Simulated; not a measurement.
# Ta2N: C on a N site

What does C on a N site do to the electrons of Ta2N (P-3m1 host)? The defect is relaxed in a supercell and its densities are compared with the perfect crystal's.

Method: DFT PBE, scalar-relativistic, plane waves, PAW.

## Step 1: Starting point

Symmetry: P-3m1, No. 164, trigonal system. The conventional cell has a = 3.113 Å, b = 3.113 Å, c = 4.870 Å, α = 90.00°, β = 90.00°, γ = 120.00°. Ta (site symmetry 3m) is surrounded by 3 N at 2.18 Å. Around N (site symmetry -3m) lie 6 Ta at 2.18 Å.

Coordinates:

```cif
data_structure
_symmetry_space_group_name_H-M 'P-3m1'
_symmetry_Int_Tables_number 164
_cell_length_a 3.1129
_cell_length_b 3.1129
_cell_length_c 4.8698
_cell_angle_alpha 90.000
_cell_angle_beta 90.000
_cell_angle_gamma 120.000
_cell_volume 40.87
loop_
_atom_site_label
_atom_site_type_symbol
_atom_site_symmetry_multiplicity
_atom_site_Wyckoff_symbol
_atom_site_fract_x
_atom_site_fract_y
_atom_site_fract_z
_atom_site_occupancy
Ta1 Ta 2 d 0.33333 0.66667 0.74529 1
N1 N 1 a 0.00000 0.00000 0.00000 1
```

The runs take a perfect supercell of 54 atoms; the defect goes to fractional position (0.000, 0.000, 0.000).

## Step 2: The perfect supercell

The input, input.yaml:

```yaml
crystal:
  lattice:
    - [9.338585, 0.0, 0.0]
    - [-4.669292, 8.087451, 0.0]
    - [0.0, 0.0, 9.739682]
  atoms:
    - { symbol: Ta, position: [0.222222, 0.111111, 0.372644] }
    - { symbol: Ta, position: [0.222222, 0.111111, 0.872644] }
    - { symbol: Ta, position: [0.222222, 0.444444, 0.372644] }
    - { symbol: Ta, position: [0.222222, 0.444444, 0.872644] }
    - { symbol: Ta, position: [0.222222, 0.777778, 0.372644] }
    - { symbol: Ta, position: [0.222222, 0.777778, 0.872644] }
    - { symbol: Ta, position: [0.555556, 0.111111, 0.372644] }
    - { symbol: Ta, position: [0.555556, 0.111111, 0.872644] }
    - { symbol: Ta, position: [0.555556, 0.444444, 0.372644] }
    - { symbol: Ta, position: [0.555556, 0.444444, 0.872644] }
    - { symbol: Ta, position: [0.555556, 0.777778, 0.372644] }
    - { symbol: Ta, position: [0.555556, 0.777778, 0.872644] }
    - { symbol: Ta, position: [0.888889, 0.111111, 0.372644] }
    - { symbol: Ta, position: [0.888889, 0.111111, 0.872644] }
    - { symbol: Ta, position: [0.888889, 0.444444, 0.372644] }
    - { symbol: Ta, position: [0.888889, 0.444444, 0.872644] }
    - { symbol: Ta, position: [0.888889, 0.777778, 0.372644] }
    - { symbol: Ta, position: [0.888889, 0.777778, 0.872644] }
    - { symbol: Ta, position: [0.111111, 0.222222, 0.127356] }
    - { symbol: Ta, position: [0.111111, 0.222222, 0.627356] }
    - { symbol: Ta, position: [0.111111, 0.555556, 0.127356] }
    - { symbol: Ta, position: [0.111111, 0.555556, 0.627356] }
    - { symbol: Ta, position: [0.111111, 0.888889, 0.127356] }
    - { symbol: Ta, position: [0.111111, 0.888889, 0.627356] }
    - { symbol: Ta, position: [0.444444, 0.222222, 0.127356] }
    - { symbol: Ta, position: [0.444444, 0.222222, 0.627356] }
    - { symbol: Ta, position: [0.444444, 0.555556, 0.127356] }
    - { symbol: Ta, position: [0.444444, 0.555556, 0.627356] }
    - { symbol: Ta, position: [0.444444, 0.888889, 0.127356] }
    - { symbol: Ta, position: [0.444444, 0.888889, 0.627356] }
    - { symbol: Ta, position: [0.777778, 0.222222, 0.127356] }
    - { symbol: Ta, position: [0.777778, 0.222222, 0.627356] }
    - { symbol: Ta, position: [0.777778, 0.555556, 0.127356] }
    - { symbol: Ta, position: [0.777778, 0.555556, 0.627356] }
    - { symbol: Ta, position: [0.777778, 0.888889, 0.127356] }
    - { symbol: Ta, position: [0.777778, 0.888889, 0.627356] }
    - { symbol: "N", position: [0.0, 0.0, 0.0] }
    - { symbol: "N", position: [0.0, 0.0, 0.5] }
    - { symbol: "N", position: [0.0, 0.333333, 0.0] }
    - { symbol: "N", position: [0.0, 0.333333, 0.5] }
    - { symbol: "N", position: [0.0, 0.666667, 0.0] }
    - { symbol: "N", position: [0.0, 0.666667, 0.5] }
    - { symbol: "N", position: [0.333333, 0.0, 0.0] }
    - { symbol: "N", position: [0.333333, 0.0, 0.5] }
    - { symbol: "N", position: [0.333333, 0.333333, 0.0] }
    - { symbol: "N", position: [0.333333, 0.333333, 0.5] }
    - { symbol: "N", position: [0.333333, 0.666667, 0.0] }
    - { symbol: "N", position: [0.333333, 0.666667, 0.5] }
    - { symbol: "N", position: [0.666667, 0.0, 0.0] }
    - { symbol: "N", position: [0.666667, 0.0, 0.5] }
    - { symbol: "N", position: [0.666667, 0.333333, 0.0] }
    - { symbol: "N", position: [0.666667, 0.333333, 0.5] }
    - { symbol: "N", position: [0.666667, 0.666667, 0.0] }
    - { symbol: "N", position: [0.666667, 0.666667, 0.5] }
basis:
  ecutwfc: 420
  fft_grid_basis: typed
kpoints:
  mp_grid: { grid: [3, 3, 1] }
hamiltonian:
  xc: pbe
  pseudopotentials: { kind: paw }
scf:
  occupations: { method: gaussian, width: 0.05 }
output:
  forces: true
  stress: false
  eigenvalues: true
  bader: false
  write_density: true
  volumetric_format: npy
```

Launch:

```bash
dft run input.yaml --threads 8 --pin off --max-ram 16384MiB --backend cpu --events-out ev --progress --plain --runs-dir out
```

What it wrote (excerpt; [...] marks lines left out):

```text
Warning: the atoms were moved onto the symmetric positions of the space group found under crystal.symmetry.tolerance 1.0e-5 (fractional; no operation is sought that the atoms, as they stand in a round, miss by more than twice it, and no atom is moved by as much as it), and the run uses [...]
Warning: RAYON_NUM_THREADS=8 ignored (pool sized by the plan → 8); use --threads N
[...]
Pseudopotentials: kind: paw
Pseudopotential: Ta, paw, valence charge 13, recommended cutoff 420 eV (normal), Ta.paw
Pseudopotential: N, paw, valence charge 5, recommended cutoff 420 eV (normal), N.paw
Functional definition: PBE
[...]
Crystal: 54 atoms, lattice volume = 735.593 Å³
Basis set: ecut = 420 eV, 14385 PW (Γ), exchange–correlation on 128×128×144 points (8 copies of the dense FFT grid, shifted against one another)
[...]
SCF iter   7: F=-364517.021978 eV  HF=-364517.021978 eV  |F-HF|=2.27e-9  |Δ(HF+E_count)|=   2.01e-8  Δρ=9.22e-7  dr2=6.47e-9  ethr=1.79e-11  ⟨swp⟩=11.0  Hψ=4229  notcnv=0
[...]
SCF converged after 7 iterations
Free energy (F): -364517.021978 eV
[...]
E sigma→0 (E₀):  -364516.999262 eV
Entropy (-TS):   -0.045433 eV (-0.841 meV/atom)
Fermi energy:    19.531838 eV
[...]
--- Forces (eV/Å), atoms counted from 1 ---
  atom   1  Ta     0.00000000     0.00000000    -0.10184038
  atom   2  Ta    -0.00000000     0.00000000    -0.10184038
  atom   3  Ta     0.00000000     0.00000000    -0.10184038
  atom   4  Ta     0.00000000     0.00000000    -0.10184038
  atom   5  Ta     0.00000000     0.00000000    -0.10184038
  atom   6  Ta     0.00000000     0.00000000    -0.10184038
  atom   7  Ta     0.00000000     0.00000000    -0.10184038
  atom   8  Ta     0.00000000     0.00000000    -0.10184038
[...]
--- Band table (eV) ---
[...]
```

It took 6.7 s on 8 threads of Arm Neoverse V2, shared host; peak memory 3.4 GiB.

## Step 3: Relaxing the defect cell

Atoms within 3.2 Å of the site are nudged at random by about 0.03 Å, and the nearest get small starting moments, so that symmetry and spin can break.

The input, input.yaml:

```yaml
crystal:
  lattice:
    - [9.338585, 0.0, 0.0]
    - [-4.669292, 8.087451, 0.0]
    - [0.0, 0.0, 9.739682]
  atoms:
    - { symbol: Ta, position: [0.222222, 0.111111, 0.372644] }
    - { symbol: Ta, position: [0.2229208046, 0.1115537887, 0.8735269701], spin: 0.5 }
    - { symbol: Ta, position: [0.222222, 0.444444, 0.372644] }
    - { symbol: Ta, position: [0.222222, 0.444444, 0.872644] }
    - { symbol: Ta, position: [0.222222, 0.777778, 0.372644] }
    - { symbol: Ta, position: [0.222222, 0.777778, 0.872644] }
    - { symbol: Ta, position: [0.555556, 0.111111, 0.372644] }
    - { symbol: Ta, position: [0.555556, 0.111111, 0.872644] }
    - { symbol: Ta, position: [0.555556, 0.444444, 0.372644] }
    - { symbol: Ta, position: [0.555556, 0.444444, 0.872644] }
    - { symbol: Ta, position: [0.555556, 0.777778, 0.372644] }
    - { symbol: Ta, position: [0.555556, 0.777778, 0.872644] }
    - { symbol: Ta, position: [0.888889, 0.111111, 0.372644] }
    - { symbol: Ta, position: [0.8935102278, 0.1142142578, 0.8739806284], spin: 0.5 }
    - { symbol: Ta, position: [0.888889, 0.444444, 0.372644] }
    - { symbol: Ta, position: [0.888889, 0.444444, 0.872644] }
    - { symbol: Ta, position: [0.888889, 0.777778, 0.372644] }
    - { symbol: Ta, position: [0.8861987184, 0.775119447, 0.8745887398], spin: 0.5 }
    - { symbol: Ta, position: [0.1035886744, 0.2222526036, 0.1293128381], spin: 0.5 }
    - { symbol: Ta, position: [0.111111, 0.222222, 0.627356] }
    - { symbol: Ta, position: [0.111111, 0.555556, 0.127356] }
    - { symbol: Ta, position: [0.111111, 0.555556, 0.627356] }
    - { symbol: Ta, position: [0.1097418347, 0.881527582, 0.132096265], spin: 0.5 }
    - { symbol: Ta, position: [0.111111, 0.888889, 0.627356] }
    - { symbol: Ta, position: [0.444444, 0.222222, 0.127356] }
    - { symbol: Ta, position: [0.444444, 0.222222, 0.627356] }
    - { symbol: Ta, position: [0.444444, 0.555556, 0.127356] }
    - { symbol: Ta, position: [0.444444, 0.555556, 0.627356] }
    - { symbol: Ta, position: [0.444444, 0.888889, 0.127356] }
    - { symbol: Ta, position: [0.444444, 0.888889, 0.627356] }
    - { symbol: Ta, position: [0.777778, 0.222222, 0.127356] }
    - { symbol: Ta, position: [0.777778, 0.222222, 0.627356] }
    - { symbol: Ta, position: [0.777778, 0.555556, 0.127356] }
    - { symbol: Ta, position: [0.777778, 0.555556, 0.627356] }
    - { symbol: Ta, position: [0.78285791, 0.8889189191, 0.1281713771], spin: 0.5 }
    - { symbol: Ta, position: [0.777778, 0.888889, 0.627356] }
    - { symbol: C, position: [0.0018395393, 0.000406475, 0.0063121006], spin: 0.5 }
    - { symbol: "N", position: [0.0, 0.0, 0.5] }
    - { symbol: "N", position: [-0.0038275842, 0.3301967215, 0.0014181348] }
    - { symbol: "N", position: [0.0, 0.333333, 0.5] }
    - { symbol: "N", position: [-0.0023670236, 0.6622091345, -0.0008646778] }
    - { symbol: "N", position: [0.0, 0.666667, 0.5] }
    - { symbol: "N", position: [0.3392897286, 0.0047774922, -0.0029063424] }
    - { symbol: "N", position: [0.333333, 0.0, 0.5] }
    - { symbol: "N", position: [0.3319813241, 0.3340899635, 0.001736963] }
    - { symbol: "N", position: [0.333333, 0.333333, 0.5] }
    - { symbol: "N", position: [0.333333, 0.666667, 0.0] }
    - { symbol: "N", position: [0.333333, 0.666667, 0.5] }
    - { symbol: "N", position: [0.6675983594, -0.0031404937, 0.000713419] }
    - { symbol: "N", position: [0.666667, 0.0, 0.5] }
    - { symbol: "N", position: [0.666667, 0.333333, 0.0] }
    - { symbol: "N", position: [0.666667, 0.333333, 0.5] }
    - { symbol: "N", position: [0.6665661112, 0.667038931, -0.0025337013] }
    - { symbol: "N", position: [0.666667, 0.666667, 0.5] }
magnetization:
  spin_polarized: true
basis:
  ecutwfc: 420
  fft_grid_basis: typed
kpoints:
  mp_grid: { grid: [3, 3, 1] }
hamiltonian:
  xc: pbe
  pseudopotentials: { kind: paw }
scf:
  occupations: { method: gaussian, width: 0.05 }
output:
  forces: true
  stress: false
  eigenvalues: false
  bader: false
  write_density: false
  volumetric_format: npy
  populations: true
relax:
  adjacent_minimum: "off"
  max_steps: 30
  f_tol: 0.05
```

Launch:

```bash
dft run input.yaml --threads 8 --pin off --max-ram 16384MiB --backend cpu --events-out ev --progress --plain --runs-dir out
```

What it wrote:

```text
settings of this run that can trade accuracy for cost: output.eigenvalues: false. Do not mix this run's numbers with those of runs without the same settings; the input reference describes each key
Warning: RAYON_NUM_THREADS=8 ignored (pool sized by the plan → 8); use --threads N
Engine: dft, aarch64-unknown-linux-gnu
[... 2 set-up lines as earlier in the session ...]
Pseudopotential: C, paw, valence charge 4, recommended cutoff 420 eV (normal), C.paw
[... 2 set-up lines as earlier in the session ...]
  parameter kappa = 0.804
  parameter beta = 0.06672455060314922
  exchange = pbe_x(kappa = kappa, mu = beta*pi^2/3)
  correlation = pbe_c(beta = beta)
Crystal: 54 atoms, lattice volume = 735.593 Å³
Basis set: ecut = 420 eV, 14385 PW (Γ), exchange–correlation on 128×128×144 points (8 copies of the dense FFT grid, shifted against one another)
Bands: 337, of which v1, the nominal top of the filled ones, is band 279 counted from 1 (278 counted from 0)
Symmetry: 1 space group operations
Space group: P1 (ITA 1), of the structure as read, at distance tolerance 9.0e-5 Å
Magnetic group: BNS 1.1 (UNI 1), of the structure as read, at distance tolerance 9.0e-5 Å
k-points: 5 of 9 (time reversal used)
Non-local potential: Ta, projectors of the file, l = 0: 3, l = 1: 2, l = 2: 2, l = 3: 1
Non-local potential: C, projectors of the file, l = 0: 2, l = 1: 2, l = 2: 1
Non-local potential: N, projectors of the file, l = 0: 2, l = 1: 2, l = 2: 1
PAW form: soft (Blöchl's): semilocal exchange-correlation on the pseudo side does not see the compensation charge
PAW one-centre angular grid: Ta, 590 points (default); XC on 64 Gauss nodes
PAW one-centre angular grid: C, 110 points (default); XC on 64 Gauss nodes
PAW one-centre angular grid: N, 110 points (default); XC on 64 Gauss nodes
Initial density: superposition of atomic densities (chi_scale 0.1, normalization cell, long waves kept (reshape's long-wave potential 0.15 eV rms))
Starting moments: Σ|m| = 3.5 μB on 7 of 54 sites
Initial wavefunctions: pseudopotential atomic-orbital guess
Functional: x = pbe(κ = 0.804, μ = 0.2195149727645171), c = pbe(β = 0.06672455060314922)
SCF iter   1: F=—  HF=-364391.462161 eV  |F-HF|=—  |Δ(HF+E_count)|=         —  Δρ=2.96e-2 (↑2.83e-2 ↓2.96e-2)  dr2=7.04e1  dr2_m=1.62e-1  M=2.049 μB ∫|m|=2.218 μB  β_m=0.30  ethr=3.10e-3  ⟨swp⟩=5.0  Hψ=12537  notcnv=0  defer=71
Mixer restart at iter 1: flushing history
preconditioner: auto → Kerker (q_TF=auto, 2.605 Å⁻¹)  [metal: Δε(μ)=0.009 eV  Ē_g=7.641 eV  σ=0.050 eV  W_gap=0.10  n_scr=212 (ndim 8)  ℏωp=22.5 eV  f_vac=0.000  D(μ)=42.39/eV (n_scr^D=406)]
spin=Collinear: Kerker preconditioning applied to the charge; magnetization (m = ρ↑ − ρ↓) channel mixes plain (no charge-response kernel on spin).
SCF iter   2: F=—  HF=-364389.433972 eV  |F-HF|=—  |Δ(HF+E_count)|=    2.03e0  Δρ=2.26e-2 (↑2.13e-2 ↓2.26e-2)  dr2=4.48e1  dr2_m=9.53e-2  M=1.819 μB ∫|m|=1.994 μB  β_m=0.65  ethr=3.10e-3  ⟨swp⟩=2.0  Hψ=3964  notcnv=0  defer=475
SCF iter   3: F=—  HF=-364383.311423 eV  |F-HF|=—  |Δ(HF+E_count)|=    6.12e0  Δρ=5.09e-3 (↑5.06e-3 ↓5.09e-3)  dr2=2.50e0  dr2_m=5.56e-3  M=0.537 μB ∫|m|=0.760 μB  β_m=0.65  ethr=3.10e-3  ⟨swp⟩=3.0  Hψ=5385  notcnv=0  defer=492
SCF iter   4: F=—  HF=-364382.937597 eV  |F-HF|=—  |Δ(HF+E_count)|=   3.74e-1  Δρ=3.00e-3 (↑2.95e-3 ↓3.00e-3)  dr2=2.43e-1  dr2_m=2.13e-3  M=0.239 μB ∫|m|=0.403 μB  β_m=0.81  ethr=4.49e-4  ⟨swp⟩=4.0  Hψ=5060  notcnv=0  defer=495
SCF iter   5: F=—  HF=-364383.302845 eV  |F-HF|=—  |Δ(HF+E_count)|=         —  Δρ=1.04e-3 (↑1.04e-3 ↓9.82e-4)  dr2=7.80e-2  dr2_m=7.57e-4  M=0.100 μB ∫|m|=0.185 μB  β_m=0.81  ethr=4.36e-5  ⟨swp⟩=2.0  Hψ=4753  notcnv=0  defer=495
SCF iter   6: F=—  HF=-364383.297423 eV  |F-HF|=—  |Δ(HF+E_count)|=   5.42e-3  Δρ=4.05e-4 (↑4.05e-4 ↓3.97e-4)  dr2=1.27e-2  dr2_m=1.60e-4  M=0.049 μB ∫|m|=0.092 μB  β_m=0.91  ethr=1.40e-5  ⟨swp⟩=2.0  Hψ=4537  notcnv=0  defer=495
[... 123 lines left out ...]
    - { symbol: Ta, position: [0.44450450503875494, 0.5552489041672121, 0.6280834279933991] }
    - { symbol: Ta, position: [0.44437890310164235, 0.8885873760102804, 0.12814852201243632] }
    - { symbol: Ta, position: [0.4445317356451485, 0.8888252905845796, 0.6280749896300571] }
    - { symbol: Ta, position: [0.7777173766059307, 0.22213035937345277, 0.12822618698709273] }
    - { symbol: Ta, position: [0.7777412470763415, 0.2220479328196634, 0.627662473000703] }
    - { symbol: Ta, position: [0.777689724314131, 0.5551925613781276, 0.1281751546495741] }
    - { symbol: Ta, position: [0.7777330953715398, 0.5552395212142477, 0.6276921953431185] }
    - { symbol: Ta, position: [0.778163711146546, 0.8888946694556168, 0.12776444303207246] }
    - { symbol: Ta, position: [0.7778206948340489, 0.8886816898325379, 0.6277002331130602] }
    - { symbol: C, position: [-3.038751964163432e-5, -0.00019974356247431122, 0.0002770595718361024] }
    - { symbol: N, position: [1.3924794670686538e-5, -0.00020243955666651007, 0.5002772930558301] }
    - { symbol: N, position: [-4.2419936492371635e-5, 0.3328751642802139, 0.00029447129830009175] }
    - { symbol: N, position: [3.430384455185842e-5, 0.3333211597096739, 0.5003034947565898] }
    - { symbol: N, position: [-2.068207505734332e-5, 0.6666925668142695, 0.0003130116447788999] }
    - { symbol: N, position: [2.656871363848623e-5, 0.6663267963779708, 0.5002905786597865] }
    - { symbol: N, position: [0.3331289931396446, -0.0001676977945925726, 0.0002790045449927435] }
    - { symbol: N, position: [0.3334855936861347, -0.00022714652288643596, 0.5002881956277859] }
    - { symbol: N, position: [0.33311683999706887, 0.33293865781601706, 0.00024807681102780797] }
    - { symbol: N, position: [0.33350635150849006, 0.33328987381374725, 0.5003201022194876] }
    - { symbol: N, position: [0.33337083797457756, 0.6664947792221098, 0.0002894850043558758] }
    - { symbol: N, position: [0.33329358515208457, 0.6664382954708168, 0.5005225834148013] }
    - { symbol: N, position: [0.6668823342906952, -0.0001731859820670104, 0.0003142341125530242] }
    - { symbol: N, position: [0.6664937022418121, -0.00021622785036892945, 0.5002877463596085] }
    - { symbol: N, position: [0.6666664929163932, 0.33315556461352636, 0.0002564660355593923] }
    - { symbol: N, position: [0.6666942165589185, 0.3331518230095436, 0.500068638433495] }
    - { symbol: N, position: [0.6668516555203762, 0.6666874404462946, 0.000288261277459972] }
    - { symbol: N, position: [0.6665008925553613, 0.6662976647774174, 0.5002723402257627] }
--- Löwdin populations: 54 sites ---
  site symbol       q [e]    m [muB]
     0     Ta     12.5562    -0.0000
     1     Ta     12.5440    -0.0000
     2     Ta     12.5552     0.0000
     3     Ta     12.5512    -0.0000
     4     Ta     12.5553    -0.0000
     5     Ta     12.5512     0.0000
     6     Ta     12.5540     0.0000
     7     Ta     12.5558     0.0000
     8     Ta     12.5540    -0.0000
     9     Ta     12.5559    -0.0000
    10     Ta     12.5553     0.0000
    11     Ta     12.5512     0.0000
    12     Ta     12.5564     0.0000
    13     Ta     12.5440    -0.0000
    14     Ta     12.5540     0.0000
    15     Ta     12.5560     0.0000
    16     Ta     12.5564    -0.0000
    17     Ta     12.5441    -0.0000
    18     Ta     12.5441     0.0000
    19     Ta     12.5563     0.0000
    20     Ta     12.5560     0.0000
    21     Ta     12.5539    -0.0000
    22     Ta     12.5441    -0.0000
    23     Ta     12.5562    -0.0000
    24     Ta     12.5512     0.0000
    25     Ta     12.5554    -0.0000
    26     Ta     12.5558     0.0000
    27     Ta     12.5540     0.0000
    28     Ta     12.5559    -0.0000
    29     Ta     12.5540    -0.0000
    30     Ta     12.5512    -0.0000
    31     Ta     12.5552    -0.0000
    32     Ta     12.5511     0.0000
    33     Ta     12.5553     0.0000
    34     Ta     12.5441    -0.0000
    35     Ta     12.5563     0.0000
    36      C      4.7797    -0.0000
    37      N      5.6778     0.0000
    38      N      5.6780     0.0000
    39      N      5.6794    -0.0000
    40      N      5.6780    -0.0000
    41      N      5.6793     0.0000
    42      N      5.6780    -0.0000
    43      N      5.6794     0.0000
    44      N      5.6781    -0.0000
    45      N      5.6793     0.0000
    46      N      5.6786     0.0000
    47      N      5.6788    -0.0000
    48      N      5.6782     0.0000
    49      N      5.6792     0.0000
    50      N      5.6787    -0.0000
    51      N      5.6787    -0.0000
    52      N      5.6781    -0.0000
    53      N      5.6793     0.0000
  spilling = 0.006792 (of n_electrons = 557.000000)
settings of this run that can trade accuracy for cost: output.eigenvalues: false. Do not mix this run's numbers with those of runs without the same settings; the input reference describes each key
```

Wall time 5.1 min (8 threads of Arm Neoverse V2, shared host); peak memory 8.3 GiB.

| step | energy from step 1 (eV) | largest force component (eV/Å) |
| --- | --- | --- |
| 1 | 0.000 | 1.176 |
| 2 | 0.186 | 1.190 |
| 3 | -0.212 | 0.055 |
| 4 | -0.214 | 0.006 |

[end of part 1 of 3]
